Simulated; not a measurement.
# GdTiSi (P4/nmm): the equilibrium volume, part 3 of 3

Aim: the volume at which the pressure of GdTiSi (P4/nmm) vanishes.

DFT r²SCAN, scalar-relativistic, plane waves, PAW (the target; the first runs use scalar-relativistic PBE). The steps go on from the part before.

## Step 4: Volume 20.999 Å³/atom, shape and atoms relaxed

input.yaml

```yaml
crystal:
  lattice:
    - [4.0233223686, 0.0, 0.0]
    - [0.0, 4.0233223686, 0.0]
    - [0.0, 0.0, 7.7834849573]
  atoms:
    - { symbol: Gd, position: [0.5, 0.0, 0.6472784077], spin: 7.97 }
    - { symbol: Gd, position: [0.0, 0.5, 0.3527215923], spin: 7.97 }
    - { symbol: Ti, position: [0.0, 0.0, 0.0] }
    - { symbol: Ti, position: [0.5, 0.5, 0.0] }
    - { symbol: Si, position: [0.5, 0.0, 0.23032173] }
    - { symbol: Si, position: [0.0, 0.5, 0.76967827] }
basis:
  ecutwfc: 500
  ecutrho_ratio: 4
kpoints:
  mp_grid: { grid: [8, 8, 4] }
hamiltonian:
  xc: r2scan
scf:
  occupations: { method: gaussian, width: 0.05 }
output:
  forces: true
  stress: true
  eigenvalues: true
  populations: true
magnetization:
  spin_polarized: true
relax:
  f_tol: 0.01
  max_steps: 40
  cell: { stress_tol: 0.1, fix: [volume] }
```

Run with:

```bash
> dft run input.yaml --threads 4 --pin off --max-ram 8192MiB --backend cpu --events-out ev --progress --plain --runs-dir out
```

Output:

```text
Warning: where an SCF of this run starts from atoms to list the orders of its open shells, Gd (sites 0, 1, from 0) starts with 6.64 μB on its 4f shell and 0.64 μB on its 5d shell, in the place of the 7.97 μB that the deck gives it: its open shells can hold no more by Hund's first rule. To start from spheres of the given moment, type scf.initial_density.shell_occupations: []
Warning: RAYON_NUM_THREADS=4 ignored (pool sized by the plan → 4); use --threads N
Gd: projections on atomic orbitals take those of the free atom [Kr 4d10] 4f7 5s2 5p6 5d1 6s2, of charge +0.00 (hamiltonian.pseudopotentials.projection_atoms); the dataset's partial waves leave at most 2.5e-4 of an orbital's norm unspanned inside its sphere
Engine: dft, aarch64-unknown-linux-gnu
Pseudopotentials: kind: paw
Pseudopotential: Gd, paw, valence charge 18, recommended cutoff 500 eV (meta_gga), Gd.paw
Pseudopotential: Ti, paw, valence charge 12, recommended cutoff 500 eV (meta_gga), Ti.paw
Pseudopotential: Si, paw, valence charge 4, recommended cutoff 500 eV (meta_gga), Si.paw
Functional definition: r2SCAN
  parameter k0 = 0.174
  parameter k1 = 0.065
  parameter a1 = 4.9479
  exchange = r2scan_x(k0 = k0, k1 = k1, a1 = a1)
  correlation = r2scan_c
Crystal: 6 atoms, lattice volume = 125.992 Å³
Basis set: ecut = 500 eV, 3205 PW (Γ), exchange–correlation on 120×120×240 points (64 copies of the dense FFT grid, shifted against one another)
Bands: 51, of which v1, the nominal top of the filled ones, is band 34 counted from 1 (33 counted from 0)
Symmetry: 16 space group operations
Space group: P4/nmm (ITA 129), of the structure as read, at distance tolerance 5.0e-5 Å
Magnetic group: BNS 129.411 (UNI 1071), of the structure as read, at distance tolerance 5.0e-5 Å
k-points: 45 of 256
Non-local potential: Gd, projectors of the file, l = 0: 3, l = 1: 2, l = 2: 2, l = 3: 3
Non-local potential: Ti, projectors of the file, l = 0: 3, l = 1: 2, l = 2: 3, l = 3: 1
Non-local potential: Si, projectors of the file, l = 0: 2, l = 1: 2, l = 2: 2
PAW form: soft (Blöchl's): semilocal exchange-correlation on the pseudo side does not see the compensation charge
PAW frozen core: Gd, regenerated for the run's functional (the file was generated under x = pbe(κ = 0.804, μ = 0.2195149727645171), c = pbe(β = 0.06672455060314922))
PAW frozen core: Ti, regenerated for the run's functional (the file was generated under x = pbe(κ = 0.804, μ = 0.2195149727645171), c = pbe(β = 0.06672455060314922))
PAW frozen core: Si, regenerated for the run's functional (the file was generated under x = pbe(κ = 0.804, μ = 0.2195149727645171), c = pbe(β = 0.06672455060314922))
PAW one-centre angular grid: Gd, 2702 points (default); XC on 224 Gauss nodes
PAW one-centre angular grid: Ti, 590 points (default); XC on 160 Gauss nodes
PAW one-centre angular grid: Si, 302 points (default); XC on 160 Gauss nodes
Initial density: superposition of atomic densities (chi_scale 0.1, normalization cell)
Starting moments: Σ|m| = 15.94 μB on 2 of 6 sites
Initial wavefunctions: pseudopotential atomic-orbital guess
Functional: x = r2scan, c = r2scan; τ floored in thin density (d = 2e-4 eV/Å³)
SCF iter   1: F=—  HF=-24982.690693 eV  |F-HF|=—  |Δ(HF+E_count)|=         —  Δρ=4.37e-2 (↑2.10e-2 ↓4.37e-2)  dr2=1.31e1  dr2_τ=3.33e-2  dr2_m=5.94e-1  M=14.286 μB ∫|m|=14.513 μB  β_m=1.00  ethr=3.10e-3  ⟨swp⟩=6.8  Hψ=19958  notcnv=0  defer=4
Mixer restart at iter 1: flushing history
preconditioner: auto → Kerker (q_TF=auto, 2.462 Å⁻¹)  [metal: Δε(μ)=0.023 eV  Ē_g=10.008 eV  σ=0.050 eV  W_gap=0.25  n_scr=38 (ndim 8)  ℏωp=22.9 eV  f_vac=0.000  D(μ)=4.70/eV (n_scr^D=38)]
spin=Collinear: Kerker preconditioning applied to the charge; magnetization (m = ρ↑ − ρ↓) channel mixes plain (no charge-response kernel on spin).
SCF iter   2: F=—  HF=-24983.170623 eV  |F-HF|=—  |Δ(HF+E_count)|=   4.80e-1  Δρ=2.33e-2 (↑1.71e-2 ↓2.33e-2)  dr2=8.86e0  dr2_τ=8.15e-3  dr2_m=3.69e-2  M=14.286 μB ∫|m|=14.668 μB  β_m=1.00  ethr=3.10e-3  ⟨swp⟩=2.9  Hψ=10049  notcnv=0  defer=377  κ⁻¹=1.0e0(r=1)
SCF iter   3: F=—  HF=-24983.255835 eV  |F-HF|=—  |Δ(HF+E_count)|=   8.52e-2  Δρ=1.25e-2 (↑1.25e-2 ↓9.43e-3)  dr2=3.23e-1  dr2_τ=2.08e-2  dr2_m=8.60e-2  M=14.780 μB ∫|m|=15.566 μB  β_m=1.00  ethr=3.10e-3  ⟨swp⟩=3.9  Hψ=10474  notcnv=0  defer=382  κ⁻¹=4.0e-2(r=2)
SCF iter   4: F=—  HF=-24983.471404 eV  |F-HF|=—  |Δ(HF+E_count)|=   2.16e-1  Δρ=7.12e-3 (↑7.12e-3 ↓4.69e-3)  dr2=1.30e-1  dr2_τ=1.89e-3  dr2_m=1.38e-2  M=14.795 μB ∫|m|=16.019 μB  β_m=1.00  ethr=4.75e-4  ⟨swp⟩=2.9  Hψ=9904  notcnv=0  defer=360  κ⁻¹=1.3e-2(r=3)
SCF iter   5: F=—  HF=-24983.505845 eV  |F-HF|=—  |Δ(HF+E_count)|=   3.44e-2  Δρ=4.68e-3 (↑4.68e-3 ↓3.56e-3)  dr2=2.83e-2  dr2_τ=7.20e-4  dr2_m=1.06e-2  M=14.553 μB ∫|m|=16.521 μB  β_m=1.00  ethr=1.91e-4  ⟨swp⟩=3.0  Hψ=9244  notcnv=0  defer=360  κ⁻¹=7.3e-4(r=4)
SCF iter   6: F=—  HF=-24983.651428 eV  |F-HF|=—  |Δ(HF+E_count)|=         —  Δρ=6.77e-3 (↑6.77e-3 ↓6.27e-3)  dr2=1.47e-2  dr2_τ=2.41e-3  dr2_m=4.47e-2  M=13.706 μB ∫|m|=17.294 μB  β_m=1.00  ethr=4.16e-5  ⟨swp⟩=2.9  Hψ=9740  notcnv=0  defer=360
Mixer restart at iter 6: flushing history
SCF iter   7: F=—  HF=-24983.674815 eV  |F-HF|=—  |Δ(HF+E_count)|=   2.34e-2  Δρ=4.26e-3 (↑3.50e-3 ↓4.26e-3)  dr2=1.06e-2  dr2_τ=7.70e-4  dr2_m=1.39e-2  M=13.425 μB ∫|m|=17.552 μB  β_m=1.00  ethr=2.16e-5  ⟨swp⟩=2.3  Hψ=8523  notcnv=0  defer=358  κ⁻¹=1.0e0(r=1)
SCF iter   8: F=—  HF=-24983.645126 eV  |F-HF|=—  |Δ(HF+E_count)|=   2.97e-2  Δρ=1.91e-3 (↑1.91e-3 ↓1.71e-3)  dr2=6.55e-3  dr2_τ=1.15e-4  dr2_m=1.62e-3  M=13.292 μB ∫|m|=17.715 μB  β_m=1.00  ethr=1.56e-5  ⟨swp⟩=2.7  Hψ=9365  notcnv=0  defer=359  κ⁻¹=6.3e-2(r=2)
SCF iter   9: F=—  HF=-24983.663573 eV  |F-HF|=—  |Δ(HF+E_count)|=   1.84e-2  Δρ=1.64e-3 (↑1.28e-3 ↓1.64e-3)  dr2=4.35e-3  dr2_τ=7.22e-5  dr2_m=1.06e-3  M=13.337 μB ∫|m|=17.662 μB  β_m=1.00  ethr=9.63e-6  ⟨swp⟩=2.1  Hψ=8074  notcnv=0  defer=359  κ⁻¹=1.3e-2(r=3)
SCF iter  10: F=—  HF=-24983.662432 eV  |F-HF|=—  |Δ(HF+E_count)|=   1.14e-3  Δρ=1.11e-3 (↑8.33e-4 ↓1.11e-3)  dr2=1.08e-3  dr2_τ=5.34e-5  dr2_m=9.06e-4  M=13.305 μB ∫|m|=17.710 μB  β_m=1.00  ethr=6.40e-6  ⟨swp⟩=2.4  Hψ=8977  notcnv=0  defer=367  κ⁻¹=2.2e-3(r=4)
SCF iter  11: F=—  HF=-24983.663236 eV  |F-HF|=—  |Δ(HF+E_count)|=   8.05e-4  Δρ=1.01e-3 (↑8.17e-4 ↓1.01e-3)  dr2=4.77e-4  dr2_τ=5.02e-5  dr2_m=9.10e-4  M=13.310 μB ∫|m|=17.694 μB  β_m=1.00  ethr=1.59e-6  ⟨swp⟩=2.0  Hψ=7411  notcnv=0  defer=366  κ⁻¹=7.3e-4(r=5)
SCF iter  12: F=—  HF=-24983.662479 eV  |F-HF|=—  |Δ(HF+E_count)|=   7.57e-4  Δρ=1.78e-4 (↑1.40e-4 ↓1.78e-4)  dr2=1.55e-4  dr2_τ=1.27e-6  dr2_m=9.72e-6  M=13.324 μB ∫|m|=17.670 μB  β_m=1.00  ethr=7.01e-7  ⟨swp⟩=2.1  Hψ=7674  notcnv=0  defer=377  κ⁻¹=1.2e-4(r=6)
SCF iter  13: F=—  HF=-24983.662405 eV  |F-HF|=—  |Δ(HF+E_count)|=   7.42e-5  Δρ=2.13e-4 (↑2.13e-4 ↓1.73e-4)  dr2=2.02e-5  dr2_τ=2.07e-6  dr2_m=3.70e-5  M=13.318 μB ∫|m|=17.679 μB  β_m=1.00  ethr=2.28e-7  ⟨swp⟩=2.0  Hψ=7710  notcnv=0  defer=380  κ⁻¹=8.4e-5(r=7)
SCF iter  14: F=—  HF=-24983.662446 eV  |F-HF|=—  |Δ(HF+E_count)|=   4.13e-5  Δρ=5.39e-5 (↑4.33e-5 ↓5.39e-5)  dr2=3.07e-6  dr2_τ=1.11e-7  dr2_m=1.80e-6  M=13.322 μB ∫|m|=17.674 μB  β_m=1.00  ethr=2.97e-8  ⟨swp⟩=2.1  Hψ=7684  notcnv=0  defer=380  κ⁻¹=2.0e-5(r=8)
SCF iter  15: F=—  HF=-24987.369302 eV  |F-HF|=—  |Δ(HF+E_count)|=         —  Δρ=5.72e-2 (↑5.61e-2 ↓5.72e-2)  dr2=2.77e-2  dr2_τ=1.96e-1  dr2_m=3.70e0  M=17.998 μB ∫|m|=18.124 μB  β_m=1.00  ethr=4.52e-9  ⟨swp⟩=2.0  Hψ=7495  notcnv=0  defer=380
Mixer restart at iter 15: flushing history
SCF iter  16: F=—  HF=-24983.565634 eV  |F-HF|=—  |Δ(HF+E_count)|=    3.80e0  Δρ=7.00e-3 (↑7.00e-3 ↓6.84e-3)  dr2=3.75e-3  dr2_τ=1.94e-3  dr2_m=5.43e-2  M=17.451 μB ∫|m|=17.730 μB  β_m=1.00  ethr=7.35e-5  ⟨swp⟩=4.6  Hψ=12991  notcnv=0  defer=398
SCF iter  17: F=—  HF=-24983.641909 eV  |F-HF|=—  |Δ(HF+E_count)|=   7.63e-2  Δρ=2.00e-3 (↑2.00e-3 ↓1.59e-3)  dr2=1.36e-3  dr2_τ=8.39e-5  dr2_m=3.31e-3  M=17.373 μB ∫|m|=17.736 μB  β_m=1.00  ethr=5.52e-6  ⟨swp⟩=3.4  Hψ=10941  notcnv=0  defer=336  κ⁻¹=1.0e0(r=1)
SCF iter  18: F=—  HF=-24983.649544 eV  |F-HF|=—  |Δ(HF+E_count)|=   7.64e-3  Δρ=9.52e-4 (↑9.52e-4 ↓5.53e-4)  dr2=1.54e-3  dr2_τ=2.12e-5  dr2_m=3.43e-4  M=17.390 μB ∫|m|=17.787 μB  β_m=1.00  ethr=2.00e-6  ⟨swp⟩=3.0  Hψ=9233  notcnv=0  defer=336  κ⁻¹=2.6e-2(r=2)
SCF iter  19: F=—  HF=-24983.651947 eV  |F-HF|=—  |Δ(HF+E_count)|=         —  Δρ=7.79e-4 (↑7.79e-4 ↓4.54e-4)  dr2=1.13e-3  dr2_τ=1.55e-5  dr2_m=2.23e-4  M=17.434 μB ∫|m|=17.839 μB  β_m=1.00  ethr=2.00e-6  ⟨swp⟩=2.0  Hψ=7086  notcnv=0  defer=336
Mixer restart at iter 19: flushing history
SCF iter  20: F=—  HF=-24983.652156 eV  |F-HF|=—  |Δ(HF+E_count)|=   2.09e-4  Δρ=6.65e-4 (↑6.65e-4 ↓4.53e-4)  dr2=8.39e-4  dr2_τ=1.34e-5  dr2_m=1.85e-4  M=17.478 μB ∫|m|=17.886 μB  β_m=1.00  ethr=1.66e-6  ⟨swp⟩=2.0  Hψ=6022  notcnv=0  defer=336  κ⁻¹=1.0e0(r=1)
SCF iter  21: F=—  HF=-24983.652894 eV  |F-HF|=—  |Δ(HF+E_count)|=   7.38e-4  Δρ=4.31e-4 (↑3.70e-4 ↓4.31e-4)  dr2=4.64e-4  dr2_τ=5.43e-6  dr2_m=7.02e-5  M=17.580 μB ∫|m|=17.993 μB  β_m=1.00  ethr=1.23e-6  ⟨swp⟩=2.0  Hψ=7707  notcnv=0  defer=336  κ⁻¹=2.6e-2(r=2)
SCF iter  22: F=—  HF=-24983.653028 eV  |F-HF|=—  |Δ(HF+E_count)|=         —  Δρ=4.33e-4 (↑4.33e-4 ↓2.84e-4)  dr2=3.50e-4  dr2_τ=5.27e-6  dr2_m=7.09e-5  M=17.581 μB ∫|m|=17.993 μB  ethr=6.83e-7  ⟨swp⟩=2.0  Hψ=6925  notcnv=0  defer=336
Mixer restart at iter 22: flushing history
SCF iter  23: F=—  HF=-24983.662457 eV  |F-HF|=—  |Δ(HF+E_count)|=         —  Δρ=2.36e-5 (↑2.02e-5 ↓2.36e-5)  dr2=2.18e-6  dr2_τ=1.59e-8  dr2_m=1.23e-7  M=13.321 μB ∫|m|=17.674 μB  β_m=1.00  ethr=4.52e-9  ⟨swp⟩=5.5  Hψ=12659  notcnv=0  defer=331
SCF iter  24: F=—  HF=-24983.662459 eV  |F-HF|=—  |Δ(HF+E_count)|=   1.93e-6  Δρ=1.84e-5 (↑1.61e-5 ↓1.84e-5)  dr2=2.35e-6  dr2_τ=5.84e-9  dr2_m=1.55e-8  M=13.321 μB ∫|m|=17.674 μB  β_m=1.00  ethr=3.21e-9  ⟨swp⟩=2.0  Hψ=5665  notcnv=0  defer=331  κ⁻¹=1.0e0(r=1)
SCF iter  25: F=—  HF=-24983.662460 eV  |F-HF|=—  |Δ(HF+E_count)|=   2.79e-7  Δρ=1.70e-5 (↑1.52e-5 ↓1.70e-5)  dr2=2.11e-6  dr2_τ=4.71e-9  dr2_m=9.52e-9  M=13.321 μB ∫|m|=17.674 μB  β_m=1.00  ethr=3.21e-9  ⟨swp⟩=1.0  Hψ=4590  notcnv=0  defer=331  κ⁻¹=5.5e-2(r=2)
SCF iter  26: F=—  HF=-24983.662461 eV  |F-HF|=—  |Δ(HF+E_count)|=   9.47e-7  Δρ=4.91e-6 (↑4.91e-6 ↓3.99e-6)  dr2=1.69e-7  dr2_τ=9.62e-10  dr2_m=2.23e-9  M=13.321 μB ∫|m|=17.675 μB  β_m=1.00  ethr=3.11e-9  ⟨swp⟩=2.2  Hψ=6522  notcnv=0  defer=331  κ⁻¹=2.0e-4(r=3)
SCF iter  27: F=—  HF=-24983.662461 eV  |F-HF|=—  |Δ(HF+E_count)|=   1.94e-8  Δρ=3.89e-6 (↑3.01e-6 ↓3.89e-6)  dr2=6.76e-8  dr2_τ=7.27e-10  dr2_m=5.00e-10  M=13.321 μB ∫|m|=17.675 μB  β_m=1.00  ethr=2.48e-10  ⟨swp⟩=2.0  Hψ=6178  notcnv=0  defer=331  κ⁻¹=1.8e-4(r=4)
SCF iter  28: F=—  HF=-24983.662461 eV  |F-HF|=—  |Δ(HF+E_count)|=   1.52e-7  Δρ=4.70e-6 (↑1.65e-6 ↓4.70e-6)  dr2=1.64e-7  dr2_τ=7.35e-10  dr2_m=4.15e-9  M=13.321 μB ∫|m|=17.675 μB  β_m=1.00  ethr=9.95e-11  ⟨swp⟩=2.0  Hψ=7227  notcnv=0  defer=331  κ⁻¹=6.1e-5(r=5)
SCF iter  29: F=-24983.662461 eV  HF=-24983.662461 eV  |F-HF|=4.84e-8  |Δ(HF+E_count)|=   6.08e-9  Δρ=2.68e-6 (↑1.10e-6 ↓2.68e-6)  dr2=5.90e-8  dr2_τ=2.40e-10  dr2_m=1.23e-9  M=13.321 μB ∫|m|=17.674 μB  ethr=9.95e-11  ⟨swp⟩=11.5  Hψ=19511  notcnv=0
the search or the solves at the SCF's close seem to have found levels that the self-consistency loop had missed (the run counts 1). By its estimate they hold under 1e-12 electrons; where the run keeps them, the occupations were computed again with them
SCF 1 converged in 29 iterations: F = -24983.662461 eV  dr2 = 5.90e-8
relax step   1: F+E_penalty+E_count = -24983.66246060 eV  Δ(F+E_penalty+E_count) = +0.000e0 eV  max|allowed force component| = 9.931e-3 eV/Å  Δτ_max = 0.0000 Å  P = +0.039 GPa  Ω = 125.992 Å³  fix = [volume]  reactions: volume +0.039 GPa  (29 SCF iters, dr2 threshold 1.00e-7 eV, accepted)
[... 29 lines left out ...]
relax step   2: F+E_penalty+E_count = -24983.66246065 eV  Δ(F+E_penalty+E_count) = -4.739e-8 eV  max|allowed force component| = 1.001e-2 eV/Å  Δτ_max = 0.0000 Å  P = +0.039 GPa  Ω = 125.992 Å³  fix = [volume]  reactions: volume +0.039 GPa  stress off target by 2.76e-2 GPa on what of the cell is left free  SCF on the basis re-selected at this cell (its energy is not comparable with the rows above)  (19 SCF iters)
[... 19 lines left out ...]
relax step   3: F+E_penalty+E_count = -24983.66245633 eV  Δ(F+E_penalty+E_count) = +4.316e-6 eV  max|allowed force component| = 1.220e-2 eV/Å  Δτ_max = 0.0030 Å  P = +0.062 GPa  Ω = 125.992 Å³  fix = [volume]  (13 SCF iters, dr2 threshold 6.27e-9 eV, rejected (line search))
[... 18 lines left out ...]
relax step   4: F+E_penalty+E_count = -24983.66247622 eV  Δ(F+E_penalty+E_count) = -1.557e-5 eV  max|allowed force component| = 1.195e-4 eV/Å  Δτ_max = 0.0013 Å  P = +0.047 GPa  Ω = 125.992 Å³  fix = [volume]  reactions: volume +0.047 GPa  (14 SCF iters, accepted)
[... 26 lines left out ...]
relax step   5: F+E_penalty+E_count = -24983.66247622 eV  Δ(F+E_penalty+E_count) = -7.276e-12 eV  max|allowed force component| = 1.203e-4 eV/Å  Δτ_max = 0.0000 Å  P = +0.047 GPa  Ω = 125.992 Å³  fix = [volume]  reactions: volume +0.047 GPa  stress off target by 3.08e-2 GPa on what of the cell is left free  SCF on the basis re-selected at this cell (its energy is not comparable with the rows above)  (19 SCF iters)
basis re-selected at this cell: Δ(F+E_penalty+E_count) = -7.276e-12 eV, ΔP = -0.000 GPa vs the last step (what re-selecting the basis moved, of the pressure what is left beyond the Pulay correction that the steps carried, after the strain that the cell walked since its last selection, with what the two solves' SCF thresholds leave and, on support functions, any second-order correction that the steps lacked; it is no measure of the basis error at this ecutwfc). This SCF's stress stands 3.08e-2 GPa from its target on what of the cell is left free (relax.cell.stress_tol is 1.00e-1 GPa) and its largest allowed force component is 1.20e-4 eV/Å (relax.f_tol is 1.00e-2 eV/Å): within both
SCF converged after 19 iterations
Stability not checked: this state was not tested for a lower state beside it, because the mixer in use, unlike msr1, does not test its closes by its own steps (another_mixer; see scf.mixing.algorithm and scf.lower_state_search)
Magnetization: 13.3177 μB (40.6589 up, 27.3411 down)
Absolute magnetization: 17.6738 μB (∫|ρ↑−ρ↓|, with the PAW one-centre terms)
Spin contamination: 1.9222 ħ² per cell (⟨S²⟩ above its minimum at these occupations)
Per-site moments (μB) at R_I (Å): [(7.249601849258808, 1.237329889328943), (7.249601849258809, 1.237329889328943), (-0.7912380916540823, 1.1116627681609457), (-0.791238091654082, 1.1116627681609457), (-0.03916987803239744, 1.1116627681609463), (-0.03916987803239763, 1.1116627681609457)]
Free energy (F): -24983.662476 eV
Harris-Foulkes:  -24983.662476 eV  (|F-HF|=0.00e0)
Internal energy: -24983.659134 eV  (E = F + TS)
E sigma→0 (E₀):  -24983.660805 eV
Entropy (-TS):   -0.003342 eV (-0.557 meV/atom)
Fermi energy:    12.049979 eV
--- Per-component energies (eV) ---
  E_band       = -395.163413
  E_kinetic    = 1436.679841
  E_local      = -6171.622541  (includes V_loc(G=0)·N_el)
  E_nonlocal   = 631.304677
  E_hartree    = 2572.904514
  E_xc         = -744.035335
  E_vxc        = -936.229282  (∫ρ·V_xc dr)
  E_paw        = -16087.452810  (= ΣΔE_a)
  E_vpaw       = -553.781987  (= ΣTr[D̂ρ^β])
  E_aug_tail   = 0.000185  (compensation charges beyond the density's cutoff)
  E_vtau       = 52.676791  (kinetic-family band-sum trace: ∫τ·v_τ [+ j·A + Jᵃ·Aᵃ] dr)
  E_ewald      = -6621.456533
  E_core_change = 0.018870  (= ΣΔE_core)
  E_smearing   = -0.003342  (= −TS)
  E_closure    = 0.000000  (closes the sum)
  Σ components = -24983.662476   (vs F -24983.662476, Δ=0.00e0)
--- Forces (eV/Å), atoms counted from 1 ---
  atom   1  Gd     0.00000000     0.00000000    -0.00005481
  atom   2  Gd     0.00000000     0.00000000     0.00005481
  atom   3  Ti     0.00000000     0.00000000     0.00000000
  atom   4  Ti     0.00000000     0.00000000     0.00000000
  atom   5  Si     0.00000000     0.00000000    -0.00012025
  atom   6  Si     0.00000000     0.00000000     0.00012025
  max |Σ_I F_I| component: 6.94e-18 eV/Å
--- Stress (GPa, compression-positive) ---
        0.031720       0.000000       0.000000
        0.000000       0.031720       0.000000
        0.000000       0.000000       0.077990
  P = ⅓ Tr σ = 0.0471 GPa (0.471 kbar)
--- Band table (eV; the first three rows and the last of 90) ---
  k-point 0 ↑: bands = ["-46.3694", "-46.2686", "-34.4215", "-34.3837", "-21.6826", "-21.6826", "-21.6079", "-21.4944", "-21.3242", "-21.3242", "-11.2661", "-11.2103", "-11.2103", "-11.0564", "-11.0564", "-11.0447", "3.0118", "4.2296", "7.0790", "7.0931", "7.0931", "7.1116", "7.1117", "7.1117", "7.1325", "7.1455", "7.1477", "7.1656", "7.1656", "7.1688", "7.1688", "7.1757", "7.7803", "9.4782", "10.5253", "10.5253", "10.6051", "10.9772", "12.0709", "12.0709", "12.3494", "12.4918", "12.7445", "13.8336", "13.8336", "14.6121", "14.6345", "14.8931", "15.3470", "15.3470", "15.6284"]
[... 3 lines left out ...]
--- Relaxed structure (3 steps of the walk, 2 accepted, 2 SCFs on fresh bases) ---
  F+E_penalty+E_count = -24983.66247622 eV   max|allowed force component| = 1.203e-4 eV/Å   (the final SCF, on the basis selected at the relaxed cell)
  cell:  # Å, volume = 125.9922 Å³
    - [4.0233223686, 0.0, 0.0]
    - [0.0, 4.0233223686, 0.0]
    - [0.0, 0.0, 7.7834849573]
  atoms:
    - { symbol: Gd, position: [0.5, 1.1686802529137884e-38, 0.647449775467937] }
    - { symbol: Gd, position: [-2.337360505827577e-38, 0.5, 0.35255022453206314] }
    - { symbol: Ti, position: [7.596421643939625e-38, -5.843401264568942e-39, 2.3215868351032376e-21] }
    - { symbol: Ti, position: [0.5, 0.5, 2.321586835103244e-21] }
    - { symbol: Si, position: [0.5, -1.1686802529137884e-38, 0.23039794627166496] }
    - { symbol: Si, position: [-1.7530203793706827e-38, 0.5, 0.7696020537283352] }
--- Löwdin populations: 6 sites ---
  site symbol       q [e]    m [muB]
     0     Gd     17.7593     7.7312
     1     Gd     17.7593     7.7312
     2     Ti     11.4180    -1.0301
     3     Ti     11.4180    -1.0301
     4     Si      4.6231    -0.0462
     5     Si      4.6231    -0.0462
  spilling = 0.005872 (of n_electrons = 68.000000)
```

Wall time 3 min (4 threads of Arm Neoverse V2, shared host); peak memory 1.3 GiB.

The steps of the relaxation:

| step | energy from step 1 (meV/atom) | largest force component (eV/Å) | pressure (GPa) | volume (Å³/atom) |
| --- | --- | --- | --- | --- |
| 1 | 0.0 | 0.010 | 0.04 | 20.999 |
| 2 | 0.0 | 0.010 | 0.04 | 20.999 |
| 3 | 0.0 | 0.012 | 0.06 | 20.999 |
| 4 | 0.0 | 0.000 | 0.05 | 20.999 |
| 5 | 0.0 | 0.000 | 0.05 | 20.999 |

Step 1 is the start. Step 3 was tried and not accepted. Step 2 repeats a cell on a basis chosen anew, so the energy can jump there without a move. Step 5 repeats the geometry before it on a plane-wave basis chosen anew for the final cell, which leaves the energy as it was. The run keeps the 16 symmetry operations that it found, so it can't reach a distortion that breaks them.

In short: volume 20.999 Å³/atom, pressure 0.05 GPa, a metal on this mesh, moments in the atoms' spheres Gd 7.25; Ti -0.79 μB.

## Step 5: The way to zero pressure

| step | level | mesh | relaxed | volume (Å³/atom) | pressure (GPa) |
| --- | --- | --- | --- | --- | --- |
| 2 | PBE | 6×6×4 | all | 20.915 | 0.03 |
| 3 | r²SCAN | 8×8×4 | shape, atoms | 20.915 | 0.43 |
| 4 | r²SCAN | 8×8×4 | shape, atoms | 20.999 | 0.05 |

## Step 6: Summary of results

This closing draws on all 3 parts.

| quantity | value |
| --- | --- |
| volume | 20.999 Å³/atom |
| pressure | 0.05 GPa |
| conventional cell | a = 4.023 Å, b = 4.023 Å, c = 7.783 Å, α = 90.00°, β = 90.00°, γ = 90.00° |
| gap on the mesh | none (metal) |
| spin moments in spheres | Gd 7.25; Ti -0.79 μB |

**Reading.** The volume stayed near 21.00 Å³/atom, where the pressure is zero within 0.05 GPa. No U acts on the 4f shell, so its levels can lie too near the Fermi level. Spin–orbit coupling is left out, though the cell holds Gd; it splits the 4f levels.
